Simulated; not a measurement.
# Sn: pulling the crystal apart, part 3 of 3

The task, for Sn: open the crystal across a (0 1 1) plane.

DFT PBEsol, scalar-relativistic, plane waves, PAW. The steps go on from the part before.

## Step 17: Variant: symmetry.detect false, xc_grid 2, occupations.width 0.001

The input, input.yaml:

```yaml
crystal:
  lattice:
    - [-1.726539, 1.775547, -2.338342]
    - [-1.726539, -1.775547, 2.338342]
    - [0.0, 10.8523878711, 4.8278688276]
  atoms:
    - { symbol: Sn, position: [0.0087562543, -0.0087562543, 0.8560814061] }
    - { symbol: Sn, position: [0.2512508935, 0.7487491065, 0.1222973437] }
    - { symbol: Sn, position: [0.5037526804, 0.4962473196, 0.3668920312] }
    - { symbol: Sn, position: [0.7562544673, 0.2437455327, 0.6114867186] }
  symmetry: { detect: false }
basis:
  ecutwfc: 420
  xc_grid: 2
kpoints:
  mp_grid: { grid: [16, 16, 4] }
hamiltonian:
  xc: pbesol
scf:
  occupations: { method: gaussian, width: 0.001 }
output:
  forces: true
  eigenvalues: true
  stress: true
```

Launch:

```bash
$ dft run input.yaml --threads 2 --pin off --max-ram 5120MiB --backend cpu --events-out ev --progress --plain --runs-dir out
```

Log (excerpt; [...] marks lines left out):

```text
Warning: RAYON_NUM_THREADS=2 ignored (pool sized by the plan → 2); use --threads N
[...]
Pseudopotentials: kind: paw
Pseudopotential: Sn, paw, valence charge 14, recommended cutoff 420 eV (normal), Sn.paw
Functional definition: PBEsol
[...]
Crystal: 4 atoms, lattice volume = 117.228 Å³
Basis set: ecut = 420 eV, 2277 PW (Γ), exchange–correlation on 48×48×160 points (8 copies of the dense FFT grid, shifted against one another)
[...]
--- Forces (eV/Å), atoms counted from 1 ---
  atom   1  Sn    -0.00000001     0.08037223     0.07506027
  atom   2  Sn    -0.00000001    -0.08036756    -0.07505600
  atom   3  Sn     0.00000001    -0.02398324    -0.02195505
  atom   4  Sn    -0.00000001     0.02397833     0.02195062
[...]
--- Stress (GPa, compression-positive) ---
       -3.894628       0.000000      -0.000000
        0.000000      -4.345515      -0.378405
       -0.000000      -0.378405      -4.300020
  P = ⅓ Tr σ = -4.1801 GPa (-41.801 kbar)
--- Band table (eV; the first three rows and the last of 516) ---
[...]
```

It took 86 s on 2 threads of AMD EPYC 7R43 (Zen 3), shared host; peak memory 1.5 GiB.

```
    run     ending       energy change  pressure (GPa)  gap (eV)  force (eV/Å)  cycles  time
step 16  converged                   0            -4.2      0.00          0.11       8  30 s
variant  converged  0.0 meV/atom (σ→0)            -4.2      0.00          0.11       9  86 s
```

Changing the use of symmetry and smearing hardly moves the energy: 0.0 meV/atom. Cost: 9 SCF cycles against 8, 86 s against 30 s.

## Step 18: At d = 1.50 Å

The input, input.yaml:

```yaml
crystal:
  lattice:
    - [-1.726539, 1.775547, -2.338342]
    - [-1.726539, -1.775547, 2.338342]
    - [0.0, 11.8479172266, 5.5837929655]
  atoms:
    - { symbol: Sn, position: [0.0474119929, -0.0474119929, 0.7725625637] }
    - { symbol: Sn, position: [0.2567731418, 0.7432268582, 0.1103660805] }
    - { symbol: Sn, position: [0.5203194255, 0.4796805745, 0.3310982416] }
    - { symbol: Sn, position: [0.7838657092, 0.2161342908, 0.5518304026] }
basis:
  ecutwfc: 420
kpoints:
  mp_grid: { grid: [16, 16, 4] }
hamiltonian:
  xc: pbesol
scf:
  occupations: { method: gaussian, width: 0.15 }
output:
  forces: true
  stress: true
  eigenvalues: true
```

Launch:

```bash
$ dft run input.yaml --threads 2 --pin off --max-ram 5120MiB --backend cpu --events-out ev --progress --plain --runs-dir out
```

Log (excerpt; [...] marks lines left out):

```text
Warning: RAYON_NUM_THREADS=2 ignored (pool sized by the plan → 2); use --threads N
[...]
[... 3 set-up lines as earlier in the session ...]
[...]
Crystal: 4 atoms, lattice volume = 129.901 Å³
Basis set: ecut = 420 eV, 2523 PW (Γ), exchange–correlation on 48×48×180 points (8 copies of the dense FFT grid, shifted against one another)
[...]
--- Forces (eV/Å), atoms counted from 1 ---
  atom   1  Sn     0.00000000    -0.16425667    -0.11560592
  atom   2  Sn     0.00000000     0.16425667     0.11560592
  atom   3  Sn     0.00000000    -0.15336458    -0.12512079
  atom   4  Sn     0.00000000     0.15336458     0.12512079
[...]
--- Stress (GPa, compression-positive) ---
       -4.332934       0.000000       0.000000
        0.000000      -4.375946       0.299771
        0.000000       0.299771      -4.327513
  P = ⅓ Tr σ = -4.3455 GPa (-43.455 kbar)
--- Band table (eV; the first three rows and the last of 282) ---
[...]
```

Run time: 31 s. Hardware: 2 threads of AMD EPYC 7R43 (Zen 3), shared host; peak memory 1 GiB.

## Step 19: Changed: ecutwfc 300 eV

Edit input.yaml of step 18 so:

```diff
@@ -11,3 +11,3 @@
 basis:
-  ecutwfc: 420
+  ecutwfc: "300 eV"
 kpoints:
@@ -20,3 +20,3 @@
   forces: true
+  eigenvalues: true
   stress: true
-  eigenvalues: true
```

Launch:

```bash
$ dft run input.yaml --threads 2 --pin off --max-ram 5120MiB --backend cpu --events-out ev --progress --plain --runs-dir out
```

Log (excerpt; [...] marks lines left out):

```text
Warning: basis.ecutwfc = 300 eV is below the records' recommended 420 eV, and the density's cutoff is lower with it unless basis.ecutrho_ratio is high enough to keep the records' density cutoff: compare with a run at a higher cutoff
Warning: RAYON_NUM_THREADS=2 ignored (pool sized by the plan → 2); use --threads N
[...]
[... 3 set-up lines as earlier in the session ...]
[...]
Crystal: 4 atoms, lattice volume = 129.901 Å³
[...]
E sigma→0 (E₀):  -23798.315816 eV
Entropy (-TS):   -0.024423 eV (-6.106 meV/atom)
Fermi energy:    8.318902 eV
[...]
--- Forces (eV/Å), atoms counted from 1 ---
  atom   1  Sn     0.00000000    -0.15504963    -0.10988962
  atom   2  Sn     0.00000000     0.15504963     0.10988962
  atom   3  Sn     0.00000000    -0.15298947    -0.12495105
  atom   4  Sn     0.00000000     0.15298947     0.12495105
[...]
--- Stress (GPa, compression-positive) ---
       -4.191674       0.000000       0.000000
        0.000000      -4.251993       0.287058
        0.000000       0.287058      -4.216394
  P = ⅓ Tr σ = -4.2200 GPa (-42.200 kbar)
--- Band table (eV; the first three rows and the last of 282) ---
[...]
```

Run time: 23 s. Hardware: 2 threads of AMD EPYC 7R43 (Zen 3), shared host; peak memory 0.78 GiB.

```
    run     ending   energy change  pressure (GPa)  gap (eV)  force (eV/Å)  cycles  time
step 18  converged               0            -4.3      0.00          0.20       6  31 s
variant  converged  +34.6 meV/atom            -4.2      0.00          0.20       6  23 s
```

Changing the cutoff moves the energy by +34.6 meV/atom. The lower cutoff gives the higher energy: the smaller basis describes the state less well. The log warns that the cutoff is under what these potentials recommend, so the shift is basis error. The variant is not converged in its settings.

## Step 20: d = 4.50 Å

The input, input.yaml:

```yaml
crystal:
  lattice:
    - [-1.726539, 1.775547, -2.338342]
    - [-1.726539, -1.775547, 2.338342]
    - [0.0, 14.2371876798, 7.3980108966]
  atoms:
    - { symbol: Sn, position: [0.1152508354, -0.1152508354, 0.6259912702] }
    - { symbol: Sn, position: [0.2664644051, 0.7335355949, 0.0894273243] }
    - { symbol: Sn, position: [0.5493932152, 0.4506067848, 0.2682819729] }
    - { symbol: Sn, position: [0.8323220253, 0.1676779747, 0.4471366216] }
basis:
  ecutwfc: 420
kpoints:
  mp_grid: { grid: [16, 16, 4] }
hamiltonian:
  xc: pbesol
scf:
  occupations: { method: gaussian, width: 0.15 }
output:
  forces: true
  stress: true
  eigenvalues: true
```

Launch:

```bash
$ dft run input.yaml --threads 2 --pin off --max-ram 5120MiB --backend cpu --events-out ev --progress --plain --runs-dir out
```

Log (excerpt; [...] marks lines left out):

```text
[...]
SCF converged after 6 iterations
Free energy (F): -23798.349627 eV
[...]
E sigma→0 (E₀):  -23798.337583 eV
Entropy (-TS):   -0.024089 eV (-6.022 meV/atom)
Fermi energy:    5.978804 eV
[...]
--- Forces (eV/Å), atoms counted from 1 ---
  atom   1  Sn     0.00000000    -0.31521250    -0.22812114
  atom   2  Sn    -0.00000000     0.31521250     0.22812114
  atom   3  Sn     0.00000000    -0.18306417    -0.15318390
  atom   4  Sn    -0.00000000     0.18306417     0.15318390
[...]
--- Stress (GPa, compression-positive) ---
       -3.586328      -0.000000       0.000000
       -0.000000      -3.171720       0.588240
        0.000000       0.588240      -3.276083
  P = ⅓ Tr σ = -3.3447 GPa (-33.447 kbar)
--- Band table (eV; the first three rows and the last of 282) ---
[...]
```

Wall time 38 s (2 threads of AMD EPYC 7R43 (Zen 3), shared host); peak memory 1.2 GiB.

## Step 21: Changing settings: occupations.method methfessel_paxton

Edit input.yaml of step 20 so:

```diff
@@ -17,6 +17,6 @@
 scf:
-  occupations: { method: gaussian, width: 0.15 }
+  occupations: { method: methfessel_paxton, width: 0.15 }
 output:
   forces: true
+  eigenvalues: true
   stress: true
-  eigenvalues: true
```

Launch:

```bash
$ dft run input.yaml --threads 2 --pin off --max-ram 5120MiB --backend cpu --events-out ev --progress --plain --runs-dir out
```

Log (excerpt; [...] marks lines left out):

```text
Warning: RAYON_NUM_THREADS=2 ignored (pool sized by the plan → 2); use --threads N
[...]
[... 3 set-up lines as earlier in the session ...]
[...]
Crystal: 4 atoms, lattice volume = 160.316 Å³
Basis set: ecut = 420 eV, 3129 PW (Γ), exchange–correlation on 48×48×216 points (8 copies of the dense FFT grid, shifted against one another)
[...]
--- Forces (eV/Å), atoms counted from 1 ---
  atom   1  Sn     0.00000000    -0.30380190    -0.22243016
  atom   2  Sn    -0.00000000     0.30380190     0.22243016
  atom   3  Sn     0.00000000    -0.17465836    -0.14764642
  atom   4  Sn    -0.00000000     0.17465836     0.14764642
[...]
--- Stress (GPa, compression-positive) ---
       -3.624153      -0.000000       0.000000
       -0.000000      -3.123578       0.645482
        0.000000       0.645482      -3.297596
  P = ⅓ Tr σ = -3.3484 GPa (-33.484 kbar)
--- Band table (eV; the first three rows and the last of 282) ---
[...]
```

Run time: 47 s. Hardware: 2 threads of AMD EPYC 7R43 (Zen 3), shared host; peak memory 1.2 GiB.

```
    run     ending       energy change  pressure (GPa)  gap (eV)  force (eV/Å)  cycles  time
step 20  converged                   0            -3.3      0.00          0.39       6  38 s
variant  converged  0.0 meV/atom (σ→0)            -3.3      0.00          0.38       6  47 s
```

Changing the smearing leaves the energy as it was (0.0 meV/atom).

## Step 22: d = 0.75 Å

The input, input.yaml:

```yaml
crystal:
  lattice:
    - [-1.726539, 1.775547, -2.338342]
    - [-1.726539, -1.775547, 2.338342]
    - [0.0, 11.2505996133, 5.1302384828]
  atoms:
    - { symbol: Sn, position: [0.0251799201, -0.0251799201, 0.8205967508] }
    - { symbol: Sn, position: [0.2535971314, 0.7464028686, 0.1172281073] }
    - { symbol: Sn, position: [0.5107913943, 0.4892086057, 0.3516843218] }
    - { symbol: Sn, position: [0.7679856572, 0.2320143428, 0.5861405363] }
basis:
  ecutwfc: 420
kpoints:
  mp_grid: { grid: [16, 16, 4] }
hamiltonian:
  xc: pbesol
scf:
  occupations: { method: gaussian, width: 0.15 }
output:
  forces: true
  stress: true
  eigenvalues: true
```

Launch:

```bash
$ dft run input.yaml --threads 2 --pin off --max-ram 5120MiB --backend cpu --events-out ev --progress --plain --runs-dir out
```

Log (excerpt; [...] marks lines left out):

```text
Warning: RAYON_NUM_THREADS=2 ignored (pool sized by the plan → 2); use --threads N
[...]
[... 3 set-up lines as earlier in the session ...]
[...]
Crystal: 4 atoms, lattice volume = 122.297 Å³
Basis set: ecut = 420 eV, 2391 PW (Γ), exchange–correlation on 48×48×180 points (8 copies of the dense FFT grid, shifted against one another)
[...]
--- Forces (eV/Å), atoms counted from 1 ---
  atom   1  Sn     0.00000000     0.00813673     0.01916542
  atom   2  Sn     0.00000000    -0.00813673    -0.01916542
  atom   3  Sn     0.00000000    -0.09794466    -0.08081927
  atom   4  Sn     0.00000000     0.09794466     0.08081927
[...]
--- Stress (GPa, compression-positive) ---
       -4.360482       0.000000       0.000000
        0.000000      -4.648562      -0.034982
        0.000000      -0.034982      -4.667697
  P = ⅓ Tr σ = -4.5589 GPa (-45.589 kbar)
--- Band table (eV; the first three rows and the last of 282) ---
[...]
```

It took 34 s on 2 threads of AMD EPYC 7R43 (Zen 3), shared host; peak memory 1 GiB.

## Step 23: Changed: mp_grid.grid [5, 5, 1]

Edit input.yaml of step 22 so:

```diff
@@ -13,3 +13,3 @@
 kpoints:
-  mp_grid: { grid: [16, 16, 4] }
+  mp_grid: { grid: [5, 5, 1] }
 hamiltonian:
@@ -20,3 +20,3 @@
   forces: true
+  eigenvalues: true
   stress: true
-  eigenvalues: true
```

Launch:

```bash
$ dft run input.yaml --threads 2 --pin off --max-ram 5120MiB --backend cpu --events-out ev --progress --plain --runs-dir out
```

Log (excerpt; [...] marks lines left out):

```text
Warning: RAYON_NUM_THREADS=2 ignored (pool sized by the plan → 2); use --threads N
[...]
[... 3 set-up lines as earlier in the session ...]
[...]
Crystal: 4 atoms, lattice volume = 122.297 Å³
Basis set: ecut = 420 eV, 2391 PW (Γ), exchange–correlation on 48×48×180 points (8 copies of the dense FFT grid, shifted against one another)
[...]
--- Forces (eV/Å), atoms counted from 1 ---
  atom   1  Sn     0.00000000    -0.16156437    -0.08357097
  atom   2  Sn    -0.00000000     0.16156437     0.08357097
  atom   3  Sn     0.00000000    -0.16735500    -0.11146407
  atom   4  Sn    -0.00000000     0.16735500     0.11146407
[...]
--- Stress (GPa, compression-positive) ---
       -3.656995       0.000000       0.000000
        0.000000      -7.331750      -2.950925
        0.000000      -2.950925      -3.004288
  P = ⅓ Tr σ = -4.6643 GPa (-46.643 kbar)
--- Band table (eV; the first three rows and the last of 9) ---
[...]
```

Run time: 1.6 s. Hardware: 2 threads of AMD EPYC 7R43 (Zen 3), shared host; peak memory 0.41 GiB.

```
    run     ending   energy change  pressure (GPa)  gap (eV)  force (eV/Å)  cycles   time
step 22  converged               0            -4.6      0.00          0.13       8   34 s
variant  converged  +38.0 meV/atom            -4.7      0.00          0.20       8  1.6 s
```

Changing the k-point mesh moves the energy by +38.0 meV/atom, and the largest force goes from 0.13 to 0.20 eV/Å. The energy is not variational in the mesh, so the sign tells nothing. Cost: 1.6 s against 34 s. These settings are too coarse to quote as the system's properties.

## Step 24: d = -0.15 Å

The input, input.yaml:

```yaml
crystal:
  lattice:
    - [-1.726539, 1.775547, -2.338342]
    - [-1.726539, -1.775547, 2.338342]
    - [0.0, 10.5338184773, 4.5859731034]
  atoms:
    - { symbol: Sn, position: [-0.0054420136, 0.0054420136, 0.8867579095] }
    - { symbol: Sn, position: [0.2492225695, 0.7507774305, 0.1266797014] }
    - { symbol: Sn, position: [0.4976677085, 0.5023322915, 0.3800391041] }
    - { symbol: Sn, position: [0.7461128474, 0.2538871526, 0.6333985068] }
basis:
  ecutwfc: 420
kpoints:
  mp_grid: { grid: [16, 16, 4] }
hamiltonian:
  xc: pbesol
scf:
  occupations: { method: gaussian, width: 0.15 }
output:
  forces: true
  stress: true
  eigenvalues: true
```

Launch:

```bash
$ dft run input.yaml --threads 2 --pin off --max-ram 5120MiB --backend cpu --events-out ev --progress --plain --runs-dir out
```

Log (excerpt; [...] marks lines left out):

```text
[...]
SCF converged after 8 iterations
Free energy (F): -23798.950511 eV
[...]
E sigma→0 (E₀):  -23798.937789 eV
Entropy (-TS):   -0.025443 eV (-6.361 meV/atom)
Fermi energy:    10.183144 eV
[...]
--- Forces (eV/Å), atoms counted from 1 ---
  atom   1  Sn     0.00000000    -0.11492673    -0.10679288
  atom   2  Sn     0.00000000     0.11492673     0.10679288
  atom   3  Sn     0.00000000     0.01152212     0.01246406
  atom   4  Sn     0.00000000    -0.01152212    -0.01246406
[...]
--- Stress (GPa, compression-positive) ---
       -2.807164       0.000000       0.000000
        0.000000      -3.318415       0.076861
        0.000000       0.076861      -2.888177
  P = ⅓ Tr σ = -3.0046 GPa (-30.046 kbar)
--- Band table (eV; the first three rows and the last of 282) ---
[...]
```

Wall time 34 s (2 threads of AMD EPYC 7R43 (Zen 3), shared host); peak memory 0.96 GiB.

## Step 25: Changing settings: symmetry.detect false, xc lda, occupations.method cold, occupations.width 0.001

Edit input.yaml of step 24 so:

```diff
@@ -10,2 +10,3 @@
     - { symbol: Sn, position: [0.7461128474, 0.2538871526, 0.6333985068] }
+  symmetry: { detect: false }
 basis:
@@ -15,8 +16,8 @@
 hamiltonian:
-  xc: pbesol
+  xc: lda
 scf:
-  occupations: { method: gaussian, width: 0.15 }
+  occupations: { method: cold, width: 0.001 }
 output:
   forces: true
+  eigenvalues: true
   stress: true
-  eigenvalues: true
```

Launch:

```bash
$ dft run input.yaml --threads 2 --pin off --max-ram 5120MiB --backend cpu --events-out ev --progress --plain --runs-dir out
```

Log (excerpt; [...] marks lines left out):

```text
Warning: RAYON_NUM_THREADS=2 ignored (pool sized by the plan → 2); use --threads N
[...]
[... 2 set-up lines as earlier in the session ...]
Functional definition: SPW92
[...]
Crystal: 4 atoms, lattice volume = 113.172 Å³
Basis set: ecut = 420 eV, 2205 PW (Γ)
Bands: 34, of which v1, the nominal top of the filled ones, is band 28 counted from 1 (27 counted from 0)
Symmetry: 1 space group operations
[...]
--- Forces (eV/Å), atoms counted from 1 ---
  atom   1  Sn    -0.00000007    -0.09990001    -0.09481816
  atom   2  Sn    -0.00000011     0.09989957     0.09481742
  atom   3  Sn     0.00000006     0.01492243     0.01478609
  atom   4  Sn     0.00000008    -0.01492211    -0.01478573
[...]
--- Stress (GPa, compression-positive) ---
       -4.091487       0.000000       0.000000
        0.000000      -4.323188      -0.157965
        0.000000      -0.157965      -4.232613
  P = ⅓ Tr σ = -4.2158 GPa (-42.158 kbar)
--- Band table (eV; the first three rows and the last of 516) ---
[...]
```

Wall time 92 s (2 threads of AMD EPYC 7R43 (Zen 3), shared host); peak memory 1.5 GiB.

```
    run     ending   energy change  pressure (GPa)  gap (eV)  force (eV/Å)  cycles  time
step 24  converged               -            -3.0      0.00          0.16       8  34 s
variant  converged  not comparable            -4.2      0.00          0.14       7  92 s
```

A change of functional puts the total energy on another scale; the pressure goes from -3.0 to -4.2 GPa. The smearing changed too. Cost: 7 SCF cycles against 8, 92 s against 34 s.

## Step 26: All points together

The scan, with free energies counted from the undisturbed cell:

```
d (Å)  energy (J/m²)  traction (GPa)
-0.30          -0.03            -3.4
-0.15          -0.04             1.1
 0.00           0.00             4.0
 0.25           0.13             6.0
 0.50           0.28             6.1
 0.75           0.43             5.4
 1.00           0.55             4.4
 1.50           0.73             2.7
 2.00           0.82             1.4
 3.00           0.90             0.3
 4.50           0.91             0.0
 6.00           0.91             0.0
```

## Step 27: Results

The summary covers parts 1 to 3.

| quantity | value |
| --- | --- |
| energy at d = 6.00 Å | 0.91 J/m² |
| largest traction sampled | 6.1 GPa at d = 0.50 Å |
| step 4, run with ecutwfc 250 eV, spin_polarized true (against step 3) | +502.0 meV/atom; the pressure goes from -3.6 to -4.1 GPa |
| step 7, run with eigensolver.kind davidson, dr2_threshold 1.0e-09 (against step 6) | 0.0 meV/atom |
| step 10, run with lower_state_search light, scf.algorithm density_mixing (against step 9) | 0.0 meV/atom |
| step 12, run with occupations.width 0.05 (against step 11) | -0.2 meV/atom |
| step 15, run with xc rpbe, chi_scale 0.0, accuracy low (against step 14) | converged; the pressure goes from -2.2 to 1.9 GPa; the largest force goes from 0.42 to 0.49 eV/Å |
| step 17, run with symmetry.detect false, xc_grid 2, occupations.width 0.001 (against step 16) | 0.0 meV/atom |

**Reading.** At the widest gap the traction has died away, so 0.91 J/m² is the unrelaxed work of separation, the sum of the two faces' energies. The traction peaks at 6.1 GPa near 0.50 Å, an estimate of the ideal strength of rigid blocks on this coarse sampling. The undisturbed cell is not the lowest point: the energy is 0.04 J/m² lower at d = -0.15; the cell was taken as given and not relaxed at this level.
